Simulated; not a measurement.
# Rb2AgIrF6 (Fm-3m): single point from a YAML input

Wanted for Rb2AgIrF6 (Fm-3m): a single point from a YAML input.

Program: an electronic-structure code, driven from Python. Level of theory: DFT PBEsol, plane waves, PAW. These are calculated values, not measurements.

### 1 The system

Symmetry: Fm-3m, No. 225, cubic system. Conventional cell: a = 8.916 Å, b = 8.916 Å, c = 8.916 Å, α = 90.00°, β = 90.00°, γ = 90.00°. Rb (site symmetry -43m) is surrounded by 12 F at 3.16 Å. Ag (site symmetry m-3m) is surrounded by 6 F at 2.41 Å. Ir (site symmetry m-3m) is surrounded by 6 F at 2.05 Å. Around F (site symmetry 4mm) lie 1 Ir at 2.05 Å and 1 Ag at 2.41 Å.

Input file input.yaml:

```yaml
crystal:
  lattice:
    - [0.0, 4.457794, 4.457794]
    - [4.457794, 0.0, 4.457794]
    - [4.457794, 4.457794, 0.0]
  atoms:
    - { symbol: Rb, position: [0.75, 0.75, 0.75] }
    - { symbol: Rb, position: [0.25, 0.25, 0.25] }
    - { symbol: Ag, position: [0.5, 0.5, 0.5] }
    - { symbol: Ir, position: [0.0, 0.0, 0.0] }
    - { symbol: F, position: [0.77039, 0.22961, 0.22961] }
    - { symbol: F, position: [0.22961, 0.22961, 0.77039] }
    - { symbol: F, position: [0.22961, 0.77039, 0.77039] }
    - { symbol: F, position: [0.22961, 0.77039, 0.22961] }
    - { symbol: F, position: [0.77039, 0.22961, 0.77039] }
    - { symbol: F, position: [0.77039, 0.77039, 0.22961] }
kpoints:
  mp_grid: { grid: [6, 6, 6] }
hamiltonian:
  xc: pbesol
scf:
  occupations: { method: cold, width: 0.15 }
  lower_state_search: "off"
output:
  stress: true
  eigenvalues: true
basis:
  ecutwfc: "58.8 Ry"
```

### 2 Script

yaml_run_rb2agirf6.py reads:

```python
'''Rb2AgIrF6 from YAML text.'''

from collections import Counter
import warnings

import dft as az
import numpy as np


def main() -> None:
    warnings.simplefilter('ignore', az.DeckWarning)

    result = az.Session.from_deck('input.yaml').plan().execute()
    summary = result.report

    print('%-22s %14.5f eV' % ('F = E - TS', summary['free_energy_ev']))
    print('%-22s %14.5f eV' % ('E', summary['internal_energy_ev']))
    print('%-22s %14.5f eV' % ('Harris-Foulkes', summary['harris_foulkes_ev']))
    print('%-22s %14.5f eV' % ('Fermi level', summary['fermi_energy_ev']))

    # the stress is positive in compression
    print('pressure by term (GPa)')
    for term, tensor in summary['stress_terms_gpa'].items():
        if np.any(tensor):
            print(f'  {term:28s} {np.trace(np.array(tensor)) / 3:12.3f}')
    print(f'  {"total":28s} {np.trace(np.array(summary["stress_gpa"])) / 3:12.3f}')

    terms = summary['components']
    print({name: round(terms[name], 3) for name in ('e_kinetic', 'e_hartree', 'e_xc', 'e_local', 'e_nonlocal')})

    told = Counter((n['data']['severity'], n['data']['kind']) for n in result.notices if n['event'] == 'notice')
    for (severity, kind), count in sorted(told.items()):
        print(f'{severity:8s} {kind} x{count}')


if __name__ == '__main__':
    main()
```

### 3 Running it

On the command line:

```
> python yaml_run_rb2agirf6.py
```

What it wrote:

```text
F = E - TS               -30559.65848 eV
E                        -30559.65848 eV
Harris-Foulkes           -30559.65848 eV
Fermi level                   6.97294 eV
pressure by term (GPa)
  kinetic                          1667.449
  hartree                          1289.426
  ewald                           -2210.152
  local_pseudopotential            -326.812
  nonlocal_pseudopotential         -235.925
  augmentation                      133.494
  nlcc                             -105.376
  xc                               -215.964
  augmentation_tail                   0.000
  scf_correction                     -0.001
  pulay_correction                    0.023
  total                              -3.838
{'e_kinetic': 2765.817, 'e_hartree': 4277.57, 'e_xc': -1172.994, 'e_local': -10830.269, 'e_nonlocal': 958.377}
audit    band_cg_iterations x1
audit    loop_bands_changed x1
audit    preconditioner_resolved x1
```

Run time: 22 s. Hardware: 1 thread of Intel Xeon Platinum 8375C at 2.90GHz (Ice Lake), shared host; peak memory 0.85 GiB.

Lines on the test bed's own set-up are left out of the output.

### 4 The run's own record

The report of the run holds:

```tsv
item	value
SCF cycles in all	8
k-points solved	16
plane waves	9185
bands	58
valence electrons	96
free energy (eV)	-30559.65848
Fermi level (eV)	6.973
lowest empty less highest filled level on the mesh, by band count (eV)	1.152
pressure (GPa; positive when compressed)	-3.84
```

### 5 Outcome

| quantity | value |
| --- | --- |
| free energy | -30559.6585 eV (-3055.9658 eV/atom) |
| gap on the mesh | 1.15 eV |
| pressure | -3.84 GPa |

In words: On the mesh the gap is 1.15 eV; the true edges may lie between its points. Spin-orbit coupling is missing; it shifts edges that sit on the heavy atoms' p or d states. The pressure of -3.8 GPa means that the cell would shrink if relaxed at this level. Caveats:
- Spin is left out of this run.
- The energy terms are those on the plane-wave grid, with the one-centre PAW part apart; the terms shown are only some of the summands, so they needn't add up to F.
- Only differences from the Fermi energy are physical; the zero of the scale is a convention.
- Pressure is positive in compression.
- An opening on this mesh may only mean that it misses a point where bands touch.
- Spin-orbit coupling, which matters for elements this heavy, is left out.
- The structure comes from a database of computed cells and needn't be a stable or known phase.
